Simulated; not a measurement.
# BaTiO3: Cu on a Ba site, part 2 of 4

Aim: put Cu on a Ba site into a supercell of BaTiO3, relax it, and see where its spin, its levels and any extra charge sit.

DFT PBE, scalar-relativistic, plane waves, PAW. Earlier steps stand in the parts before.

### Step 4. The neutral defect

input.yaml reads:

```yaml
crystal:
  lattice:
    - [8.012, 0.0, 0.0]
    - [0.0, 8.012, 0.0]
    - [0.0, 0.0, 8.012]
  atoms:
    - { symbol: Cu, position: [0.2506012069, 0.083619988, 0.2510910788], spin: 0.55 }
    - { symbol: Ba, position: [0.2494986162, 0.2535089999, 0.7503762385] }
    - { symbol: Ba, position: [0.2495100564, 0.7211603559, 0.2505135585] }
    - { symbol: Ba, position: [0.2491505333, 0.7445669586, 0.7505287261] }
    - { symbol: Ba, position: [0.749858989, 0.2537632578, 0.2505894408] }
    - { symbol: Ba, position: [0.7498235927, 0.2551292159, 0.7505535191] }
    - { symbol: Ba, position: [0.74954274, 0.7443664238, 0.2505057103] }
    - { symbol: Ba, position: [0.7495144484, 0.7411478443, 0.7506740933] }
    - { symbol: Ti, position: [-0.0073755381, -0.005094908, 0.0004142013] }
    - { symbol: Ti, position: [-0.0039467766, -0.0047394736, 0.5068951509] }
    - { symbol: Ti, position: [0.0112800688, 0.4834730011, 0.0118778952] }
    - { symbol: Ti, position: [-0.0054563742, 0.4853034805, 0.5057327672] }
    - { symbol: Ti, position: [0.4988881503, -0.0044983153, -0.0062901066] }
    - { symbol: Ti, position: [0.50267493, -0.0049961036, 0.4999258313] }
    - { symbol: Ti, position: [0.5049140606, 0.4853096166, -0.0047603611] }
    - { symbol: Ti, position: [0.4885897518, 0.4836790084, 0.4894062804] }
    - { symbol: O, position: [0.2521604202, 0.0202431585, 0.0107467765], spin: 0.1 }
    - { symbol: O, position: [0.2507466705, 0.0198026993, 0.4910714702], spin: 0.1 }
    - { symbol: O, position: [0.2460670986, 0.507804104, -0.004081809], spin: 0.2 }
    - { symbol: O, position: [0.2541476116, 0.5080131282, 0.5054091623], spin: 0.2 }
    - { symbol: O, position: [0.7520757898, 0.0058390962, 0.0047235869] }
    - { symbol: O, position: [0.7504055719, 0.006027393, 0.4969775784] }
    - { symbol: O, position: [0.7449086227, 0.5098994085, 0.0007115826] }
    - { symbol: O, position: [0.7552056418, 0.509679402, 0.5005196078] }
    - { symbol: O, position: [-0.0071690552, 0.2592411213, -0.0084197833], spin: 0.2 }
    - { symbol: O, position: [-0.0059323526, 0.2590806415, 0.5056353135], spin: 0.2 }
    - { symbol: O, position: [0.0018487832, 0.7672006136, 0.000879964] }
    - { symbol: O, position: [0.0037621439, 0.7674193649, 0.4958495221] }
    - { symbol: O, position: [0.5072022589, 0.2590347889, -0.0043150288], spin: 0.2 }
    - { symbol: O, position: [0.5080486154, 0.2593127307, 0.5098836882], spin: 0.2 }
    - { symbol: O, position: [0.4967251053, 0.767592605, 0.0055697922] }
    - { symbol: O, position: [0.4990537737, 0.7672482052, 0.5006243645] }
    - { symbol: O, position: [0.0105474784, 0.0199332284, 0.2482911334], spin: 0.1 }
    - { symbol: O, position: [0.0043997013, 0.0058426032, 0.7484155074] }
    - { symbol: O, position: [-0.0046972336, 0.5077234896, 0.245835262], spin: 0.2 }
    - { symbol: O, position: [-7.03307e-05, 0.5095173447, 0.7447972638] }
    - { symbol: O, position: [0.4913821676, 0.0198936164, 0.2536669952], spin: 0.1 }
    - { symbol: O, position: [0.4963271821, 0.0059209607, 0.7532479861] }
    - { symbol: O, position: [0.5044862901, 0.507724112, 0.2554875223], spin: 0.2 }
    - { symbol: O, position: [0.4997925481, 0.5096151126, 0.7566254905] }
magnetization:
  spin_polarized: true
basis:
  ecutwfc: 420
  fft_grid_basis: typed
kpoints:
  mp_grid: { grid: [2, 2, 2] }
hamiltonian:
  xc: pbe
  pseudopotentials: { kind: paw }
scf:
  occupations: { method: gaussian, width: 0.05 }
output:
  forces: true
  stress: false
  eigenvalues: true
  bader: true
  write_density: true
  volumetric_format: npy
  populations: true
```

The run is started by

```sh
$ dft run input.yaml --threads 4 --pin off --max-ram 10240MiB --backend cpu --events-out ev --progress --plain --runs-dir out
```

Log:

```text
Warning: RAYON_NUM_THREADS=4 ignored (pool sized by the plan → 4); use --threads N
Engine: dft, aarch64-unknown-linux-gnu
Pseudopotentials: kind: paw
Pseudopotential: Cu, paw, valence charge 19, recommended cutoff 420 eV (normal), Cu.paw
Pseudopotential: Ba, paw, valence charge 10, recommended cutoff 420 eV (normal), Ba.paw
Pseudopotential: Ti, paw, valence charge 12, recommended cutoff 420 eV (normal), Ti.paw
Pseudopotential: O, paw, valence charge 6, recommended cutoff 420 eV (normal), O.paw
Functional definition: PBE
  parameter kappa = 0.804
  parameter beta = 0.06672455060314922
  exchange = pbe_x(kappa = kappa, mu = beta*pi^2/3)
  correlation = pbe_c(beta = beta)
Crystal: 40 atoms, lattice volume = 514.307 Å³
Basis set: ecut = 420 eV, 10059 PW (Γ), exchange–correlation on 108×108×108 points (8 copies of the dense FFT grid, shifted against one another)
Bands: 206, of which v1, the nominal top of the filled ones, is band 165 counted from 1 (164 counted from 0)
Symmetry: 1 space group operations
Space group: P1 (ITA 1), of the structure as read, at distance tolerance 8.0e-5 Å
Magnetic group: BNS 1.1 (UNI 1), of the structure as read, at distance tolerance 8.0e-5 Å
k-points: 8
Non-local potential: Cu, projectors of the file, l = 0: 3, l = 1: 2, l = 2: 3, l = 3: 1
Non-local potential: Ba, projectors of the file, l = 0: 3, l = 1: 2, l = 2: 2, l = 3: 2
Non-local potential: Ti, projectors of the file, l = 0: 3, l = 1: 2, l = 2: 3, l = 3: 1
Non-local potential: O, projectors of the file, l = 0: 2, l = 1: 2, l = 2: 1
PAW form: soft (Blöchl's): semilocal exchange-correlation on the pseudo side does not see the compensation charge
PAW one-centre angular grid: Cu, 590 points (default); XC on 64 Gauss nodes
PAW one-centre angular grid: Ba, 194 points (default); XC on 64 Gauss nodes
PAW one-centre angular grid: Ti, 590 points (default); XC on 64 Gauss nodes
PAW one-centre angular grid: O, 110 points (default); XC on 64 Gauss nodes
Initial density: superposition of atomic densities (chi_scale 0.1, normalization cell, long waves kept (reshape's long-wave potential 0.13 eV rms))
Starting moments: Σ|m| = 2.55 μB on 13 of 40 sites
Initial wavefunctions: pseudopotential atomic-orbital guess
Functional: x = pbe(κ = 0.804, μ = 0.2195149727645171), c = pbe(β = 0.06672455060314922)
SCF iter   1: F=—  HF=-81939.207265 eV  |F-HF|=—  |Δ(HF+E_count)|=         —  Δρ=4.50e-2 (↑4.50e-2 ↓3.73e-2)  dr2=6.07e1  dr2_m=2.61e-1  M=0.001 μB ∫|m|=0.457 μB  β_m=0.30  ethr=3.10e-3  ⟨swp⟩=5.9  Hψ=14050  notcnv=0  defer=66
Mixer restart at iter 1: flushing history
preconditioner: auto → Resta (q_TF=auto, 2.533 Å⁻¹)  ε∞=6.4  [insulator: Δε(μ)=0.190 eV  Ē_g=10.942 eV  σ=0.050 eV  W_gap=0.99  n_scr=146 (ndim 8)  ℏωp=25.5 eV  f_vac=0.001  D(μ)=0.11/eV (n_scr^D=0)  ε∞_Penn≈6.4]
spin=Collinear: Resta preconditioning applied to the charge; magnetization (m = ρ↑ − ρ↓) channel mixes plain (no charge-response kernel on spin).
SCF iter   2: F=—  HF=-81931.667137 eV  |F-HF|=—  |Δ(HF+E_count)|=    7.54e0  Δρ=2.83e-2 (↑2.83e-2 ↓2.44e-2)  dr2=1.57e1  dr2_m=1.74e-1  M=0.539 μB ∫|m|=0.798 μB  β_m=0.31  ethr=3.10e-3  ⟨swp⟩=2.8  Hψ=6584  notcnv=0  defer=546
SCF iter   3: F=—  HF=-81935.566282 eV  |F-HF|=—  |Δ(HF+E_count)|=    3.90e0  Δρ=2.35e-2 (↑1.31e-2 ↓2.35e-2)  dr2=9.51e0  dr2_m=4.31e-1  M=0.754 μB ∫|m|=0.939 μB  β_m=0.35  ethr=3.10e-3  ⟨swp⟩=3.0  Hψ=6669  notcnv=0  defer=536
SCF iter   4: F=—  HF=-81942.793460 eV  |F-HF|=—  |Δ(HF+E_count)|=    7.23e0  Δρ=1.31e-2 (↑1.31e-2 ↓1.08e-2)  dr2=2.64e0  dr2_m=2.74e-1  M=1.000 μB ∫|m|=1.148 μB  β_m=0.48  ethr=2.89e-3  ⟨swp⟩=2.9  Hψ=5673  notcnv=0  defer=542
SCF iter   5: F=—  HF=-81945.921674 eV  |F-HF|=—  |Δ(HF+E_count)|=    3.13e0  Δρ=5.93e-3 (↑4.97e-3 ↓5.93e-3)  dr2=6.93e-1  dr2_m=3.70e-2  M=1.000 μB ∫|m|=1.151 μB  β_m=0.49  ethr=8.02e-4  ⟨swp⟩=3.0  Hψ=6200  notcnv=0  defer=557
SCF iter   6: F=—  HF=-81945.780818 eV  |F-HF|=—  |Δ(HF+E_count)|=   1.41e-1  Δρ=2.63e-3 (↑2.49e-3 ↓2.63e-3)  dr2=1.40e-1  dr2_m=4.22e-3  M=1.000 μB ∫|m|=1.155 μB  β_m=0.63  ethr=2.11e-4  ⟨swp⟩=3.2  Hψ=5146  notcnv=0  defer=557
SCF iter   7: F=—  HF=-81945.821082 eV  |F-HF|=—  |Δ(HF+E_count)|=   4.03e-2  Δρ=1.76e-3 (↑1.65e-3 ↓1.76e-3)  dr2=6.78e-2  dr2_m=3.10e-4  M=1.000 μB ∫|m|=1.153 μB  β_m=0.58  ethr=4.25e-5  ⟨swp⟩=2.0  Hψ=5889  notcnv=0  defer=557
SCF iter   8: F=—  HF=-81945.833181 eV  |F-HF|=—  |Δ(HF+E_count)|=   1.21e-2  Δρ=7.58e-4 (↑5.97e-4 ↓7.58e-4)  dr2=1.43e-2  dr2_m=3.43e-4  M=1.000 μB ∫|m|=1.152 μB  β_m=0.79  ethr=2.06e-5  ⟨swp⟩=2.0  Hψ=4842  notcnv=0  defer=561
SCF iter   9: F=—  HF=-81945.836043 eV  |F-HF|=—  |Δ(HF+E_count)|=   2.86e-3  Δρ=5.86e-4 (↑4.63e-4 ↓5.86e-4)  dr2=5.72e-3  dr2_m=1.73e-4  M=1.000 μB ∫|m|=1.154 μB  β_m=0.73  ethr=4.33e-6  ⟨swp⟩=2.2  Hψ=5838  notcnv=0  defer=555
SCF iter  10: F=—  HF=-81945.836749 eV  |F-HF|=—  |Δ(HF+E_count)|=   7.06e-4  Δρ=2.54e-4 (↑2.54e-4 ↓2.32e-4)  dr2=1.66e-3  dr2_m=1.21e-5  M=1.000 μB ∫|m|=1.154 μB  β_m=0.69  ethr=1.74e-6  ⟨swp⟩=2.0  Hψ=5485  notcnv=0  defer=555
SCF iter  11: F=—  HF=-81945.837020 eV  |F-HF|=—  |Δ(HF+E_count)|=   2.71e-4  Δρ=1.63e-4 (↑1.44e-4 ↓1.63e-4)  dr2=4.77e-4  dr2_m=3.07e-6  M=1.000 μB ∫|m|=1.154 μB  β_m=0.66  ethr=5.05e-7  ⟨swp⟩=2.1  Hψ=5498  notcnv=0  defer=553
SCF iter  12: F=—  HF=-81945.837099 eV  |F-HF|=—  |Δ(HF+E_count)|=   7.87e-5  Δρ=1.83e-4 (↑7.95e-5 ↓1.83e-4)  dr2=2.53e-4  dr2_m=1.69e-5  M=1.000 μB ∫|m|=1.154 μB  β_m=0.53  ethr=1.45e-7  ⟨swp⟩=2.7  Hψ=6087  notcnv=0  defer=553
SCF iter  13: F=—  HF=-81945.837090 eV  |F-HF|=—  |Δ(HF+E_count)|=   8.22e-6  Δρ=3.22e-5 (↑3.22e-5 ↓3.06e-5)  dr2=2.96e-5  dr2_m=3.80e-7  M=1.000 μB ∫|m|=1.154 μB  β_m=0.57  ethr=7.67e-8  ⟨swp⟩=2.6  Hψ=5937  notcnv=0  defer=553
SCF iter  14: F=—  HF=-81945.835579 eV  |F-HF|=—  |Δ(HF+E_count)|=   1.51e-3  Δρ=2.09e-5 (↑1.92e-5 ↓2.09e-5)  dr2=6.39e-6  dr2_m=9.57e-8  M=1.000 μB ∫|m|=1.154 μB  β_m=0.63  ethr=8.99e-9  ⟨swp⟩=2.0  Hψ=5924  notcnv=0  defer=553
SCF iter  15: F=—  HF=-81945.835584 eV  |F-HF|=—  |Δ(HF+E_count)|=   5.34e-6  Δρ=1.32e-5 (↑9.32e-6 ↓1.32e-5)  dr2=1.91e-6  dr2_m=4.43e-8  M=1.000 μB ∫|m|=1.154 μB  β_m=0.79  ethr=1.94e-9  ⟨swp⟩=2.0  Hψ=5043  notcnv=0  defer=553
SCF iter  16: F=—  HF=-81945.835585 eV  |F-HF|=—  |Δ(HF+E_count)|=   1.28e-6  Δρ=7.95e-6 (↑7.61e-6 ↓7.95e-6)  dr2=1.15e-6  dr2_m=1.56e-9  M=1.000 μB ∫|m|=1.154 μB  β_m=0.65  ethr=5.80e-10  ⟨swp⟩=2.0  Hψ=5839  notcnv=0  defer=553
SCF iter  17: F=—  HF=-81945.835585 eV  |F-HF|=—  |Δ(HF+E_count)|=   7.49e-8  Δρ=2.90e-6 (↑2.86e-6 ↓2.90e-6)  dr2=1.84e-7  dr2_m=7.30e-11  M=1.000 μB ∫|m|=1.154 μB  β_m=0.58  ethr=3.51e-10  ⟨swp⟩=2.0  Hψ=5284  notcnv=0  defer=553
SCF iter  18: F=-81945.835585 eV  HF=-81945.835585 eV  |F-HF|=9.72e-9  |Δ(HF+E_count)|=   1.08e-8  Δρ=1.03e-6 (↑1.00e-6 ↓1.03e-6)  dr2=2.13e-8  dr2_m=2.62e-10  M=1.000 μB ∫|m|=1.154 μB  ethr=3.04e-11  ⟨swp⟩=13.3  Hψ=21462  notcnv=0
SCF 1 converged in 18 iterations: F = -81945.835585 eV  dr2 = 2.13e-8
SCF converged after 18 iterations
Magnetization: 1.0000 μB (165.0000 up, 164.0000 down)
Absolute magnetization: 1.1427 μB (∫|ρ↑−ρ↓|, with the PAW one-centre terms)
Spin contamination: 0.0023 ħ² per cell (⟨S²⟩ above its minimum at these occupations)
Per-site moments (μB) at R_I (Å): [(0.5488011153122592, 0.8206880677952247), (0.0008890562873575394, 1.1516030179548442), (-0.0012717175167288504, 1.0971166132163055), (0.0019398713704820202, 1.1259469722421402), (0.0008869372656180351, 1.1520713809449072), (-2.1579029584818046e-5, 1.1275383608986698), (0.0019418178862461903, 1.125999257870594), (-2.870306193009494e-5, 1.1256441007730165), (-0.003299031316461563, 0.7531707289719332), (-0.0031241144104509557, 0.7543183898229743), (-0.00020112103355016152, 0.7465991178936601), (-0.00022205483729624008, 0.7476568960293114), (-0.0035698883584541472, 0.754281148161267), (-0.004713939942682453, 0.7528198448161718), (-0.00022535466557977018, 0.7478666762728352), (-0.00021006696443895078, 0.7473733444795092), (0.10149753302676214, 0.8214444330142615), (0.10481585909150294, 0.8206880677952247), (0.0006986115236491117, 0.7818960209889684), (0.000682005777803857, 0.7807755253825213), (0.0029044439352481945, 0.7959496208432851), (0.002815761902731744, 0.8132934173904509), (0.00019250185557999886, 0.7975275767237341), (0.000189439862903214, 0.7952786082404623), (-3.910684172390888e-5, 0.7465991178936601), (-1.5950496876560748e-5, 0.7476568960293114), (0.0011472368256805199, 0.7531707289719332), (0.0011013295941392671, 0.7543183898229743), (-6.721665702011587e-6, 0.7478666762728352), (-2.0150477523187813e-5, 0.7473733444795092), (0.0011522788548220585, 0.754281148161267), (0.0012950736122613288, 0.7528198448161718), (0.1017311281800462, 0.8208635963005046), (0.0025382718035467187, 0.7994545392727846), (0.0006971568084430081, 0.7791514067103552), (0.0001855482085782684, 0.7943380752611381), (0.10481710265694426, 0.8188705701080866), (0.00311968323053575, 0.7955053008530236), (0.0006739534342770799, 0.7789371887028957), (0.0001849448201443882, 0.7928691379718698)]
Free energy (F): -81945.835585 eV
Harris-Foulkes:  -81945.835585 eV  (|F-HF|=9.72e-9)
Internal energy: -81945.835585 eV  (E = F + TS)
E sigma→0 (E₀):  -81945.835585 eV
Fermi energy:    10.811105 eV
--- Per-component energies (eV) ---
  E_band       = -1744.672221
  E_kinetic    = 7892.629390
  E_local      = -23340.286822  (includes V_loc(G=0)·N_el)
  E_nonlocal   = 1967.056523
  E_hartree    = 9485.440835
  E_xc         = -3848.957262
  E_vxc        = -4343.186613  (∫ρ·V_xc dr)
  E_paw        = -50396.607743  (= ΣΔE_a)
  E_vpaw       = -2891.825974  (= ΣTr[D̂ρ^β])
  E_aug_tail   = 0.059319  (compensation charges beyond the density's cutoff)
  E_ewald      = -23705.169827
  E_smearing   = -0.000000  (= −TS)
  E_closure    = -0.000000  (closes the sum)
  Σ components = -81945.835585   (vs F -81945.835585, Δ=0.00e0)
--- Forces (eV/Å), atoms counted from 1 ---
  atom   1  Cu    -0.01269519     0.01391832    -0.01367175
  atom   2  Ba     0.00142060    -0.01409867     0.00121892
  atom   3  Ba    -0.00371367     0.00763097    -0.00018228
  atom   4  Ba    -0.00095664     0.01396424    -0.00178689
  atom   5  Ba     0.00141504    -0.02671488    -0.00210125
  atom   6  Ba    -0.00496893     0.00529348     0.00639864
  atom   7  Ba    -0.00013821     0.02307430    -0.00481422
  atom   8  Ba    -0.00494446     0.02036572     0.00407200
  atom   9  Ti     0.01537219    -0.00149089     0.01712971
  atom  10  Ti    -0.01155519    -0.00479785    -0.01602581
  atom  11  Ti    -0.02219968     0.04854802    -0.01855935
  atom  12  Ti     0.00697196     0.01683166     0.00559349
  atom  13  Ti     0.00769558    -0.00404606     0.00259268
  atom  14  Ti    -0.00566232     0.00008189     0.00191199
  atom  15  Ti     0.01812857     0.00885338     0.01049489
  atom  16  Ti    -0.00854975     0.02851947     0.00187520
  atom  17  O     -0.00631195     0.00318224     0.00754868
  atom  18  O     -0.00285068     0.00221466     0.00303755
  atom  19  O      0.00179514    -0.00767986     0.00234032
  atom  20  O      0.01092171    -0.00969937    -0.00345436
  atom  21  O     -0.01733928     0.00248105    -0.00032230
  atom  22  O      0.01487712    -0.00311733    -0.00363060
  atom  23  O     -0.00087462    -0.02206925     0.01068642
  atom  24  O      0.00100668    -0.01692263    -0.00812127
  atom  25  O     -0.01355634     0.00600340    -0.01428639
  atom  26  O     -0.01339677     0.01550932     0.01355020
  atom  27  O      0.01934079    -0.03926821     0.01640484
  atom  28  O      0.01520158    -0.01965265    -0.01240760
  atom  29  O      0.00918862     0.01672572    -0.01243912
  atom  30  O      0.01186034     0.01422956     0.01365803
  atom  31  O     -0.01486086    -0.01371443     0.00896286
  atom  32  O     -0.01628307    -0.02441076    -0.01667922
  atom  33  O      0.02144517     0.00607043    -0.00004007
  atom  34  O      0.00304465    -0.00195553    -0.00464250
  atom  35  O      0.00216989    -0.00754536     0.01062687
  atom  36  O      0.01161521    -0.01262696    -0.00634143
  atom  37  O     -0.00060408    -0.00129950    -0.00622092
  atom  38  O     -0.00147150    -0.00436345     0.01093764
  atom  39  O     -0.00261637    -0.00486910     0.00242404
  atom  40  O     -0.00793281    -0.01326091    -0.00574419
  max |Σ_I F_I| component: 1.06e-4 eV/Å
--- Band table (eV; the first three rows and the last of 16) ---
[... 4 lines left out ...]
--- Löwdin populations: 40 sites ---
  site symbol       q [e]    m [muB]
     0     Cu     17.9174     0.4853
     1     Ba      8.2244     0.0008
     2     Ba      8.2164    -0.0008
     3     Ba      8.2275     0.0010
     4     Ba      8.2244     0.0008
     5     Ba      8.2235    -0.0001
     6     Ba      8.2275     0.0010
     7     Ba      8.2263    -0.0001
     8     Ti     10.7867    -0.0082
     9     Ti     10.7872    -0.0079
    10     Ti     10.7981    -0.0004
    11     Ti     10.8006    -0.0004
    12     Ti     10.7869    -0.0088
    13     Ti     10.7832    -0.0110
    14     Ti     10.7998    -0.0004
    15     Ti     10.7983    -0.0004
    16      O      6.8614     0.1283
    17      O      6.8649     0.1327
    18      O      6.8572     0.0008
    19      O      6.8572     0.0007
    20      O      6.8561     0.0025
    21      O      6.8592     0.0023
    22      O      6.9133     0.0002
    23      O      6.9106     0.0002
    24      O      6.7926     0.0000
    25      O      6.7866     0.0001
    26      O      6.8418     0.0015
    27      O      6.8443     0.0014
    28      O      6.7874     0.0001
    29      O      6.7947     0.0001
    30      O      6.8441     0.0015
    31      O      6.8384     0.0017
    32      O      6.8626     0.1287
    33      O      6.8581     0.0021
    34      O      6.8553     0.0008
    35      O      6.9100     0.0002
    36      O      6.8595     0.1324
    37      O      6.8549     0.0027
    38      O      6.8556     0.0007
    39      O      6.9078     0.0002
  spilling = 0.008201 (of n_electrons = 329.000000)
--- Bader charges: 40 sites ---
  site symbol  charge [e]  shift [e]    m [muB]
     0     Cu      1.0253     0.0052     0.5365
     1     Ba      1.5423     0.0000     0.0017
     2     Ba      1.5142     0.0000    -0.0035
     3     Ba      1.5379     0.0000     0.0051
     4     Ba      1.5423     0.0000     0.0017
     5     Ba      1.5261     0.0000    -0.0001
     6     Ba      1.5380     0.0000     0.0051
     7     Ba      1.5358     0.0000     0.0000
     8     Ti      2.2146     0.0041    -0.0048
     9     Ti      2.2151     0.0040    -0.0046
    10     Ti      2.1889     0.0049    -0.0003
    11     Ti      2.1936     0.0044    -0.0003
    12     Ti      2.2156     0.0040    -0.0052
    13     Ti      2.2179     0.0039    -0.0068
    14     Ti      2.1940     0.0044    -0.0003
    15     Ti      2.1885     0.0049    -0.0003
    16      O     -1.2039     0.0019     0.1117
    17      O     -1.2057     0.0018     0.1153
    18      O     -1.2313     0.0013     0.0007
    19      O     -1.2308     0.0013     0.0007
    20      O     -1.2442     0.0012     0.0039
    21      O     -1.2469     0.0011     0.0037
    22      O     -1.2631     0.0009     0.0002
    23      O     -1.2618     0.0009     0.0002
    24      O     -1.1923     0.0025    -0.0005
    25      O     -1.1882     0.0025    -0.0005
    26      O     -1.2149     0.0022     0.0013
    27      O     -1.2179     0.0022     0.0013
    28      O     -1.1888     0.0025    -0.0005
    29      O     -1.1933     0.0025    -0.0006
    30      O     -1.2177     0.0022     0.0013
    31      O     -1.2125     0.0023     0.0015
    32      O     -1.2040     0.0018     0.1121
    33      O     -1.2457     0.0012     0.0034
    34      O     -1.2297     0.0014     0.0007
    35      O     -1.2612     0.0009     0.0002
    36      O     -1.2031     0.0019     0.1152
    37      O     -1.2435     0.0012     0.0041
    38      O     -1.2297     0.0014     0.0007
    39      O     -1.2600     0.0010     0.0002
  estimated error of the sums over rays = 5.3e-4 e
```

Run time: 5.2 min. Hardware: 4 threads of Arm Neoverse N1, shared host; peak memory 3 GiB.

Spin density, up less down.

Spin density, up less down in a lattice plane of the grid's cell (edges 8.01 and 8.01 Å, at 0.246 of the third edge), which holds Cu and Ba and O.

Ten even steps from ' ' (-0.02 e/Å³) to '@' (1.93 e/Å³):
```
                                                
                                                
                                                
                                                
                                                
                                                
                                                
                                                
                                                
                                                
....                                            
                                                
                                                
  ..==..                                        
  ::@@::                                        
  ..==..                                        
                                                
                                                
....                                            
                                                
```
Columns run along the first of these edges and rows up along the second, over one cell in 24 and 20 even steps from the bottom left corner. Atoms in the plane (fractional): Cu at (0.08, 0.25), Ba at (0.25, 0.75), Ba at (0.72, 0.25), Ba at (0.74, 0.75), O at (0.02, 0.01), O at (0.02, 0.49), O at (0.51, 1.00), O at (0.51, 0.51).

*What does the spin density show?*

- The supercell carries 1.0 μB.
- The unpaired spin is localised: over 95 % lies on the atoms within 3.2 Å of the site, which are 30 % of all atoms; mostly on one Cu atom 1.3 Å from the site (55 %) and four O atoms 2.7 Å from the site (45 % together).

Density of the defect cell less that of the perfect one in a lattice plane of the grid's cell (edges 8.01 and 8.01 Å, at 0.246 of the third edge), which holds Cu and Ba and O.

Ten even steps from '0' (-2.00 e/Å³) to '9' (52.15 e/Å³):
```
000000000000000000000000
000000000000000000000000
000000000000000000000000
000000000000000000000000
000000000000000000000000
000000000000000000000000
000000000000000000000000
000000000000000000000000
000000000000000000000000
000000000000000000000000
000000000000000000000000
000000000000000000000000
000000000000000000000000
013100000000000000000000
049400000000000000000000
013100000000000000000000
000000000000000000000000
000000000000000000000000
000000000000000000000000
000000000000000000000000
```
Columns run along the first of these edges and rows up along the second, over one cell in 24 and 20 even steps from the bottom left corner. Atoms in the plane (fractional): Cu at (0.08, 0.25), Ba at (0.25, 0.75), Ba at (0.72, 0.25), Ba at (0.74, 0.75), O at (0.02, 0.01), O at (0.02, 0.49), O at (0.51, 1.00), O at (0.51, 0.51).

(Continued in part 3 of 4.)
